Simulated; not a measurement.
# GeH+ (singlet): PBE, BLYP, r2SCAN, B97M-V, PBE0, B3LYP, wB97M-V, B2PLYP over vertical gaps between states, def2-QZVPP

How well do these functionals follow the top wave-function level for GeH+ (singlet) over vertical gaps between states?

Method: def2-QZVPP, all electrons in the functionals, frozen cores in the correlation of double hybrids and RPA; program: unnamed code, Gaussian basis.

The runs, in order: PBE, BLYP, r2SCAN, B97M-V, PBE0, B3LYP, wB97M-V, B2PLYP, at charge 1, singlet; charge 1, triplet.

4 further runs of the same task are left out: 4 set aside as unsound or not needed.

## Step 1: The geometry

The geometry is a PBE0/def2-TZVP stationary point (not a proven minimum). No spin-orbit coupling is included. The filled d shell of Ge may be among the frozen orbitals whatever the setting's name suggests; the logs give the count.

2 atoms, charge 1, spin multiplicity 1.

Atoms are counted from 1 here; the program's logs count them from 0.

Bond lengths: Ge1–H2 1.589 Å.

No dispersion term is added; B97M-V, wB97M-V hold VV10 nonlocal correlation. B3LYP takes the VWN-RPA correlation.

The geometry shown and the zero of energy belong to the point charge 1, singlet. The yardstick, RCCSD(T), and other wave-function levels (R restricted, U unrestricted, valence and pair active spaces) come from earlier runs.

## Step 2: PBE, charge 1, singlet

The input, in.yaml:

```yaml
crystal:
  periodic: [false, false, false]
  atoms:
    - {symbol: Ge, position_ang: [0.000000, 0.000000, 0.000000]}
    - {symbol: H, position_ang: [0.000000, 0.000000, 1.588631]}
basis:
  gaussian: {orbitals: "def2-QZVPP.json"}
total_charge: 1
hamiltonian: {xc: {name: PBE}}
output: {orbitals: {seedname: orbitals}}
```

Launch:

```sh
$ dft run in.yaml --threads 2 --pin off --events-out ev --progress --plain --max-ram 24576MiB --backend cuda --devices 0, --max-vram 18GiB
```

Standard output:

```text
Functional definition: PBE
  name "PBE"
  cite "Perdew, Burke & Ernzerhof, Phys. Rev. Lett. 77, 3865 (1996) doi:10.1103/PhysRevLett.77.3865"
  parent pbe
  parameter kappa = 0.804
  parameter beta = 0.06672455060314922
  exchange = pbe_x(kappa = kappa, mu = beta*pi^2/3)
  correlation = pbe_c(beta = beta)
567 factors; their error is unknown
mean field evaluation 1: about -56516.2672 eV, gradient 1.8e1 eV
mean field evaluation 2: about -56516.4939 eV, gradient 1.5e1 eV
mean field evaluation 4: about -56517.2636 eV, gradient 1.6e0 eV
mean field evaluation 8: about -56517.2653 eV, gradient 3.2e-2 eV
mean field -56517.25736720 eV, -2076.9708994717 hartree, gradient 1.8e-5 eV, S^2 0.000000; 0 other end points of the search recorded, 0 dependent functions left out
reference -56517.25739984 eV, -2076.9709006711 hartree; 16, 16 occupied and 103, 103 virtual orbitals, 567 factors
Total energy: -56517.25739984 eV, -2076.9709006711 hartree
```

Run time: 4.2 s. Hardware: 1 × H100 (card shared with other runs) with 2 threads of AMD EPYC 7R13, shared host; peak host memory 0.75 GiB.

## Step 3: PBE, charge 1, triplet

in.yaml, as its differences from that of step 2:

```diff
@@ -8,2 +8,3 @@
 total_charge: 1
+magnetization: {spin_polarized: true, initial_magnetization: 2}
 hamiltonian: {xc: {name: PBE}}
```

Same command.

Standard output:

```text
Functional definition: PBE
  name "PBE"
  cite "Perdew, Burke & Ernzerhof, Phys. Rev. Lett. 77, 3865 (1996) doi:10.1103/PhysRevLett.77.3865"
  parent pbe
  parameter kappa = 0.804
  parameter beta = 0.06672455060314922
  exchange = pbe_x(kappa = kappa, mu = beta*pi^2/3)
  correlation = pbe_c(beta = beta)
567 factors; their error is unknown
mean field evaluation 1: about -56514.2864 eV, gradient 1.2e1 eV
mean field evaluation 2: about -56514.0835 eV, gradient 1.5e1 eV
mean field evaluation 4: about -56514.9916 eV, gradient 1.2e0 eV
mean field evaluation 8: about -56514.9850 eV, gradient 1.6e-2 eV
mean field evaluation 16: about -56514.9077 eV, gradient 4.1e0 eV
mean field -56514.98500328 eV, -2076.8873916380 hartree, gradient 5.0e-6 eV, S^2 2.004034; 3 other end points of the search recorded, 0 dependent functions left out
reference -56514.98504305 eV, -2076.8873930994 hartree; 17, 15 occupied and 102, 104 virtual orbitals, 567 factors
Total energy: -56514.98504305 eV, -2076.8873930994 hartree
```

Run time: 3 s. Hardware: 1 × H100 (card shared with other runs) with 2 threads of AMD EPYC 7R13, shared host; peak host memory 0.77 GiB.

From the report: ⟨S²⟩ of the determinant 2.004 (pure triplet: 2.00).

From charge 1, singlet: +2.272 eV.

## Step 4: BLYP, charge 1, singlet

in.yaml, as its differences from that of step 3:

```diff
@@ -8,4 +8,2 @@
 total_charge: 1
-magnetization: {spin_polarized: true, initial_magnetization: 2}
-hamiltonian: {xc: {name: PBE}}
-output: {orbitals: {seedname: orbitals}}
+hamiltonian: {xc: {name: BLYP}}
```

Same command.

Standard output:

```text
Functional definition: BLYP
  name "BLYP"
  cite "Becke, Phys. Rev. A 38, 3098 (1988) doi:10.1103/PhysRevA.38.3098"
  cite "Lee, Yang & Parr, Phys. Rev. B 37, 785 (1988) doi:10.1103/PhysRevB.37.785"
  parameter beta = 0.0042
  parameter a = 0.04918
  parameter b = 0.132
  parameter c = 0.2533
  parameter d = 0.349
  exchange = b88_x(beta = beta)
  correlation = lyp_c(a = a, b = b, c = c, d = d)
567 factors; their error is unknown
mean field evaluation 1: about -56526.7070 eV, gradient 1.9e1 eV
mean field evaluation 2: about -56526.9417 eV, gradient 1.7e1 eV
mean field evaluation 4: about -56527.8245 eV, gradient 1.6e0 eV
mean field evaluation 8: about -56527.8268 eV, gradient 3.1e-2 eV
mean field -56527.81876967 eV, -2077.3590238536 hartree, gradient 3.8e-5 eV, S^2 0.000000; 0 other end points of the search recorded, 0 dependent functions left out
reference -56527.81901057 eV, -2077.3590327066 hartree; 16, 16 occupied and 103, 103 virtual orbitals, 567 factors
Total energy: -56527.81901057 eV, -2077.3590327066 hartree
```

Wall time 3.7 s (1 × H100 (card shared with other runs) with 2 threads of AMD EPYC 7R13, shared host); peak host memory 0.76 GiB.

## Step 5: BLYP, charge 1, triplet

in.yaml, as its differences from that of step 4:

```diff
@@ -8,2 +8,3 @@
 total_charge: 1
+magnetization: {spin_polarized: true, initial_magnetization: 2}
 hamiltonian: {xc: {name: BLYP}}
```

The command is unchanged.

Standard output:

```text
Functional definition: BLYP
  name "BLYP"
  cite "Becke, Phys. Rev. A 38, 3098 (1988) doi:10.1103/PhysRevA.38.3098"
  cite "Lee, Yang & Parr, Phys. Rev. B 37, 785 (1988) doi:10.1103/PhysRevB.37.785"
  parameter beta = 0.0042
  parameter a = 0.04918
  parameter b = 0.132
  parameter c = 0.2533
  parameter d = 0.349
  exchange = b88_x(beta = beta)
  correlation = lyp_c(a = a, b = b, c = c, d = d)
567 factors; their error is unknown
mean field evaluation 1: about -56524.6427 eV, gradient 1.3e1 eV
mean field evaluation 2: about -56524.3224 eV, gradient 1.6e1 eV
mean field evaluation 4: about -56525.4031 eV, gradient 1.2e0 eV
mean field evaluation 8: about -56525.4057 eV, gradient 2.1e-2 eV
mean field evaluation 16: about -56525.3301 eV, gradient 4.0e0 eV
mean field -56525.39774862 eV, -2077.2700529710 hartree, gradient 3.0e-5 eV, S^2 2.003611; 1 other end points of the search recorded, 0 dependent functions left out
reference -56525.39799139 eV, -2077.2700618928 hartree; 17, 15 occupied and 102, 104 virtual orbitals, 567 factors
Total energy: -56525.39799139 eV, -2077.2700618928 hartree
```

Wall time 3.2 s (1 × H100 (card shared with other runs) with 2 threads of AMD EPYC 7R13, shared host); peak host memory 0.77 GiB.

From the report: ⟨S²⟩ of the determinant 2.004 (pure triplet: 2.00).

From charge 1, singlet: +2.421 eV.

## Step 6: r2SCAN, charge 1, singlet

in.yaml, as its differences from that of step 5:

```diff
@@ -8,3 +8,2 @@
 total_charge: 1
-magnetization: {spin_polarized: true, initial_magnetization: 2}
-hamiltonian: {xc: {name: BLYP}}
+hamiltonian: {xc: {name: r2SCAN}}
```

The command is unchanged.

Standard output:

```text
Functional definition: r2SCAN
  name "r2SCAN"
  cite "Furness, Kaplan, Ning, Perdew & Sun, J. Phys. Chem. Lett. 11, 8208 (2020) doi:10.1021/acs.jpclett.0c02405"
  cite "Furness, Kaplan, Ning, Perdew & Sun, J. Phys. Chem. Lett. 11, 9248 (2020) doi:10.1021/acs.jpclett.0c03077"
  parent r2scan
  parameter k0 = 0.174
  parameter k1 = 0.065
  parameter a1 = 4.9479
  exchange = r2scan_x(k0 = k0, k1 = k1, a1 = a1)
  correlation = r2scan_c
567 factors; their error is unknown
mean field evaluation 1: about -56524.5743 eV, gradient 1.4e1 eV
mean field evaluation 2: about -56524.8853 eV, gradient 1.1e1 eV
mean field evaluation 4: about -56525.2492 eV, gradient 6.3e-1 eV
mean field evaluation 8: about -56525.2431 eV, gradient 7.6e-3 eV
mean field -56525.24305679 eV, -2077.2643681510 hartree, gradient 2.2e-5 eV, S^2 0.000000; 0 other end points of the search recorded, 0 dependent functions left out
reference -56525.24306756 eV, -2077.2643685469 hartree; 16, 16 occupied and 103, 103 virtual orbitals, 567 factors
Total energy: -56525.24306756 eV, -2077.2643685469 hartree
```

Run time: 2.6 s. Hardware: 1 × H100 (card shared with other runs) with 2 threads of AMD EPYC 7R13, shared host; peak host memory 0.76 GiB.

## Step 7: r2SCAN, charge 1, triplet

in.yaml, as its differences from that of step 6:

```diff
@@ -8,2 +8,3 @@
 total_charge: 1
+magnetization: {spin_polarized: true, initial_magnetization: 2}
 hamiltonian: {xc: {name: r2SCAN}}
```

Same command.

Standard output:

```text
Functional definition: r2SCAN
  name "r2SCAN"
  cite "Furness, Kaplan, Ning, Perdew & Sun, J. Phys. Chem. Lett. 11, 8208 (2020) doi:10.1021/acs.jpclett.0c02405"
  cite "Furness, Kaplan, Ning, Perdew & Sun, J. Phys. Chem. Lett. 11, 9248 (2020) doi:10.1021/acs.jpclett.0c03077"
  parent r2scan
  parameter k0 = 0.174
  parameter k1 = 0.065
  parameter a1 = 4.9479
  exchange = r2scan_x(k0 = k0, k1 = k1, a1 = a1)
  correlation = r2scan_c
567 factors; their error is unknown
mean field evaluation 1: about -56522.6243 eV, gradient 1.1e1 eV
mean field evaluation 2: about -56522.7180 eV, gradient 1.1e1 eV
mean field evaluation 4: about -56523.1923 eV, gradient 7.7e-1 eV
mean field evaluation 8: about -56523.1873 eV, gradient 1.4e-2 eV
mean field evaluation 16: about -56523.0495 eV, gradient 4.7e0 eV
mean field -56523.18729718 eV, -2077.1888203791 hartree, gradient 1.1e-5 eV, S^2 2.009927; 3 other end points of the search recorded, 0 dependent functions left out
reference -56523.18731219 eV, -2077.1888209304 hartree; 17, 15 occupied and 102, 104 virtual orbitals, 567 factors
Total energy: -56523.18731219 eV, -2077.1888209304 hartree
```

Run time: 2.5 s. Hardware: 1 × H100 (card shared with other runs) with 2 threads of AMD EPYC 7R13, shared host; peak host memory 0.78 GiB.

From the report: ⟨S²⟩ of the determinant 2.010 (pure triplet: 2.00).

From charge 1, singlet: +2.056 eV.

## Step 8: B97M-V, charge 1, singlet

in.yaml, as its differences from that of step 7:

```diff
@@ -8,3 +8,2 @@
 total_charge: 1
-magnetization: {spin_polarized: true, initial_magnetization: 2}
-hamiltonian: {xc: {name: r2SCAN}}
+hamiltonian: {xc: {name: B97M-V}}
```

Launched as before.

Standard output, cut to the lines that bear on the results:

```text
Functional definition: B97M-V
  name "B97M-V"
  cite "Mardirossian & Head-Gordon, J. Chem. Phys. 142, 074111 (2015) doi:10.1063/1.4907719"
  cite "Becke, J. Chem. Phys. 107, 8554 (1997) doi:10.1063/1.475007"
  cite "Vydrov & Van Voorhis, J. Chem. Phys. 133, 244103 (2010) doi:10.1063/1.3521275"
  # Of w^i u^j: cxij and so on, Table III.
[...]
  gx(w, u) = cx00 + cx01*u + cx02*u^2 + (cx10 + cx11*u)*w
  gss(w, u) = css00 + css02*u^2 + css10*w + (css32*w^3 + css42*w^4)*u^2
  gos(w, u) = cos00 + cos01*u + cos03*u^3 + cos10*w + cos32*w^3*u^2
[...]
      + integral(e_c_pw_mod_opposite_spin*gos(b97_w_opposite, b97_u_opposite)) + vv10(b, c)
567 factors; their error is unknown
[...]
mean field -56515.14804872 eV, -2076.8933834474 hartree, gradient 4.3e-5 eV, S^2 0.000000; 0 other end points of the search recorded, 0 dependent functions left out
reference -56515.14809720 eV, -2076.8933852289 hartree; 16, 16 occupied and 103, 103 virtual orbitals, 567 factors
Total energy: -56515.14809720 eV, -2076.8933852289 hartree
```

Run time: 4 s. Hardware: 1 × H100 (card shared with other runs) with 2 threads of AMD EPYC 7R13, shared host; peak host memory 0.77 GiB.

## Step 9: B97M-V, charge 1, triplet

in.yaml, as its differences from that of step 8:

```diff
@@ -8,2 +8,3 @@
 total_charge: 1
+magnetization: {spin_polarized: true, initial_magnetization: 2}
 hamiltonian: {xc: {name: B97M-V}}
```

Launched as before.

Standard output, cut to the lines that bear on the results:

```text
Functional definition: B97M-V
  name "B97M-V"
  cite "Mardirossian & Head-Gordon, J. Chem. Phys. 142, 074111 (2015) doi:10.1063/1.4907719"
  cite "Becke, J. Chem. Phys. 107, 8554 (1997) doi:10.1063/1.475007"
  cite "Vydrov & Van Voorhis, J. Chem. Phys. 133, 244103 (2010) doi:10.1063/1.3521275"
  # Of w^i u^j: cxij and so on, Table III.
[...]
  gx(w, u) = cx00 + cx01*u + cx02*u^2 + (cx10 + cx11*u)*w
  gss(w, u) = css00 + css02*u^2 + css10*w + (css32*w^3 + css42*w^4)*u^2
  gos(w, u) = cos00 + cos01*u + cos03*u^3 + cos10*w + cos32*w^3*u^2
[...]
      + integral(e_c_pw_mod_opposite_spin*gos(b97_w_opposite, b97_u_opposite)) + vv10(b, c)
567 factors; their error is unknown
[...]
mean field -56512.69150454 eV, -2076.8031071138 hartree, gradient 5.9e-5 eV, S^2 2.003444; 3 other end points of the search recorded, 0 dependent functions left out
reference -56512.69156028 eV, -2076.8031091621 hartree; 17, 15 occupied and 102, 104 virtual orbitals, 567 factors
Total energy: -56512.69156028 eV, -2076.8031091621 hartree
```

Wall time 3.5 s (1 × H100 (card shared with other runs) with 2 threads of AMD EPYC 7R13, shared host); peak host memory 0.8 GiB.

From the report: ⟨S²⟩ of the determinant 2.003 (pure triplet: 2.00).

From charge 1, singlet: +2.457 eV.

## Step 10: PBE0, charge 1, singlet

in.yaml, as its differences from that of step 9:

```diff
@@ -8,3 +8,3 @@
 total_charge: 1
-magnetization: {spin_polarized: true, initial_magnetization: 2}
-hamiltonian: {xc: {name: B97M-V}}
+hamiltonian: {xc: {name: PBE0}}
+output: {orbitals: {seedname: orbitals}}
```

Launched as before.

Standard output:

```text
Functional definition: PBE0
  name "PBE0"
  cite "Adamo & Barone, J. Chem. Phys. 110, 6158 (1999) doi:10.1063/1.478522"
  cite "Perdew, Burke & Ernzerhof, Phys. Rev. Lett. 77, 3865 (1996) doi:10.1103/PhysRevLett.77.3865"
  parent pbe
  parameter a = 0.25
  parameter kappa = 0.804
  parameter beta = 0.06672455060314922
  exchange = (1 - a)*pbe_x(kappa = kappa, mu = beta*pi^2/3) + a*exact_x
  correlation = pbe_c(beta = beta)
614 factors; their error is unknown
mean field evaluation 1: about -56517.8160 eV, gradient 1.4e1 eV
mean field evaluation 2: about -56518.2647 eV, gradient 8.3e0 eV
mean field evaluation 4: about -56518.4500 eV, gradient 1.4e-1 eV
mean field evaluation 8: about -56518.5933 eV, gradient 5.5e-2 eV
mean field -56518.59334368 eV, -2077.0199957018 hartree, gradient 1.5e-5 eV, S^2 0.000000; 0 other end points of the search recorded, 0 dependent functions left out
reference -56518.59336817 eV, -2077.0199966015 hartree; 16, 16 occupied and 103, 103 virtual orbitals, 614 factors
Total energy: -56518.59336817 eV, -2077.0199966015 hartree
```

Wall time 2.3 s (1 × H100 (card shared with other runs) with 2 threads of AMD EPYC 7R13, shared host); peak host memory 0.78 GiB.

## Step 11: PBE0, charge 1, triplet

in.yaml, as its differences from that of step 10:

```diff
@@ -8,2 +8,3 @@
 total_charge: 1
+magnetization: {spin_polarized: true, initial_magnetization: 2}
 hamiltonian: {xc: {name: PBE0}}
```

The command is unchanged.

Standard output:

```text
Functional definition: PBE0
  name "PBE0"
  cite "Adamo & Barone, J. Chem. Phys. 110, 6158 (1999) doi:10.1063/1.478522"
  cite "Perdew, Burke & Ernzerhof, Phys. Rev. Lett. 77, 3865 (1996) doi:10.1103/PhysRevLett.77.3865"
  parent pbe
  parameter a = 0.25
  parameter kappa = 0.804
  parameter beta = 0.06672455060314922
  exchange = (1 - a)*pbe_x(kappa = kappa, mu = beta*pi^2/3) + a*exact_x
  correlation = pbe_c(beta = beta)
614 factors; their error is unknown
mean field evaluation 1: about -56515.8048 eV, gradient 9.8e0 eV
mean field evaluation 2: about -56516.0231 eV, gradient 8.5e0 eV
mean field evaluation 4: about -56516.2463 eV, gradient 1.5e-1 eV
mean field evaluation 8: about -56516.3901 eV, gradient 2.8e-1 eV
mean field evaluation 16: about -56516.3901 eV, gradient 3.6e-5 eV
mean field -56516.39010461 eV, -2076.9390281594 hartree, gradient 3.6e-5 eV, S^2 2.007162; 0 other end points of the search recorded, 0 dependent functions left out
reference -56516.39013442 eV, -2076.9390292550 hartree; 17, 15 occupied and 102, 104 virtual orbitals, 614 factors
Total energy: -56516.39013442 eV, -2076.9390292550 hartree
```

Wall time 2.4 s (1 × H100 (card shared with other runs) with 2 threads of AMD EPYC 7R13, shared host); peak host memory 0.79 GiB.

From the report: ⟨S²⟩ of the determinant 2.007 (pure triplet: 2.00).

From charge 1, singlet: +2.203 eV.

## Step 12: B3LYP, charge 1, singlet

in.yaml, as its differences from that of step 11:

```diff
@@ -8,4 +8,2 @@
 total_charge: 1
-magnetization: {spin_polarized: true, initial_magnetization: 2}
-hamiltonian: {xc: {name: PBE0}}
-output: {orbitals: {seedname: orbitals}}
+hamiltonian: {xc: {name: B3LYP}}
```

Launched as before.

Standard output:

```text
Functional definition: B3LYP
  name "B3LYP"
  cite "Stephens, Devlin, Chabalowski & Frisch, J. Phys. Chem. 98, 11623 (1994) doi:10.1021/j100096a001"
  cite "Becke, Phys. Rev. A 38, 3098 (1988) doi:10.1103/PhysRevA.38.3098"
  cite "Lee, Yang & Parr, Phys. Rev. B 37, 785 (1988) doi:10.1103/PhysRevB.37.785"
  cite "Vosko, Wilk & Nusair, Can. J. Phys. 58, 1200 (1980) doi:10.1139/p80-159"
  parameter a0 = 0.2
  parameter ax = 0.72
  parameter ac = 0.81
  exchange = (1 - a0 - ax)*slater_x + ax*b88_x + a0*exact_x
  correlation = (1 - ac)*vwn_rpa_c + ac*lyp_c
614 factors; their error is unknown
mean field evaluation 1: about -56526.3881 eV, gradient 1.5e1 eV
mean field evaluation 2: about -56526.8734 eV, gradient 9.4e0 eV
mean field evaluation 4: about -56527.1465 eV, gradient 7.4e-1 eV
mean field evaluation 8: about -56527.2597 eV, gradient 3.4e-1 eV
mean field -56527.25967743 eV, -2077.3384775927 hartree, gradient 3.6e-5 eV, S^2 0.000000; 0 other end points of the search recorded, 0 dependent functions left out
reference -56527.25985744 eV, -2077.3384842081 hartree; 16, 16 occupied and 103, 103 virtual orbitals, 614 factors
Total energy: -56527.25985744 eV, -2077.3384842081 hartree
```

It took 3.1 s on 1 × H100 (card shared with other runs) with 2 threads of AMD EPYC 7R13, shared host; peak host memory 0.78 GiB.

## Step 13: B3LYP, charge 1, triplet

in.yaml, as its differences from that of step 12:

```diff
@@ -8,2 +8,3 @@
 total_charge: 1
+magnetization: {spin_polarized: true, initial_magnetization: 2}
 hamiltonian: {xc: {name: B3LYP}}
```

Launched as before.

Standard output, cut to the lines that bear on the results:

```text
Functional definition: B3LYP
  name "B3LYP"
  cite "Stephens, Devlin, Chabalowski & Frisch, J. Phys. Chem. 98, 11623 (1994) doi:10.1021/j100096a001"
  cite "Becke, Phys. Rev. A 38, 3098 (1988) doi:10.1103/PhysRevA.38.3098"
  cite "Lee, Yang & Parr, Phys. Rev. B 37, 785 (1988) doi:10.1103/PhysRevB.37.785"
  cite "Vosko, Wilk & Nusair, Can. J. Phys. 58, 1200 (1980) doi:10.1139/p80-159"
[...]
614 factors; their error is unknown
[...]
mean field -56524.87428942 eV, -2077.2508162003 hartree, gradient 1.7e-5 eV, S^2 2.005654; 1 other end points of the search recorded, 0 dependent functions left out
reference -56524.87447126 eV, -2077.2508228828 hartree; 17, 15 occupied and 102, 104 virtual orbitals, 614 factors
Total energy: -56524.87447126 eV, -2077.2508228828 hartree
```

Wall time 3.2 s (1 × H100 (card shared with other runs) with 2 threads of AMD EPYC 7R13, shared host); peak host memory 0.79 GiB.

From the report: ⟨S²⟩ of the determinant 2.006 (pure triplet: 2.00).

From charge 1, singlet: +2.385 eV.

## Step 14: wB97M-V, charge 1, singlet

in.yaml, as its differences from that of step 13:

```diff
@@ -8,3 +8,3 @@
 total_charge: 1
-magnetization: {spin_polarized: true, initial_magnetization: 2}
-hamiltonian: {xc: {name: B3LYP}}
+hamiltonian: {xc: {name: wB97M-V}}
+output: {orbitals: {seedname: orbitals}}
```

Same command.

Standard output, cut to the lines that bear on the results:

```text
Functional definition: wB97M-V
  name "wB97M-V"
  cite "Mardirossian & Head-Gordon, J. Chem. Phys. 144, 214110 (2016) doi:10.1063/1.4952647"
  cite "Becke, J. Chem. Phys. 107, 8554 (1997) doi:10.1063/1.475007"
  cite "Vydrov & Van Voorhis, J. Chem. Phys. 133, 244103 (2010) doi:10.1063/1.3521275"
  # Of w^i u^j: cxij and so on, Table III.
[...]
  gx(w, u) = 1 - cx + cx01*u + cx10*w
  gss(w, u) = css00 + css04*u^4 + css10*w + css20*w^2 + css43*w^4*u^3
  gos(w, u) = cos00 + cos10*w + (cos20 + cos21*u)*w^2 + (cos60 + cos61*u)*w^6
[...]
      + integral(e_c_pw_mod_opposite_spin*gos(b97_w_opposite, b97_u_opposite)) + vv10(b, c)
602 factors; their error is unknown
108 factors; integrals over basis functions are off by at most 5.8e-5 eV
[...]
mean field -56522.73152143 eV, -2077.1720709291 hartree, gradient 3.2e-5 eV, S^2 0.000000; 0 other end points of the search recorded, 0 dependent functions left out
reference -56522.73156128 eV, -2077.1720723935 hartree; 16, 16 occupied and 103, 103 virtual orbitals, 602 factors
Total energy: -56522.73156128 eV, -2077.1720723935 hartree
```

It took 4.8 s on 1 × H100 (card shared with other runs) with 2 threads of AMD EPYC 7R13, shared host; peak host memory 0.8 GiB.

(Continued in part 2 of 2.)
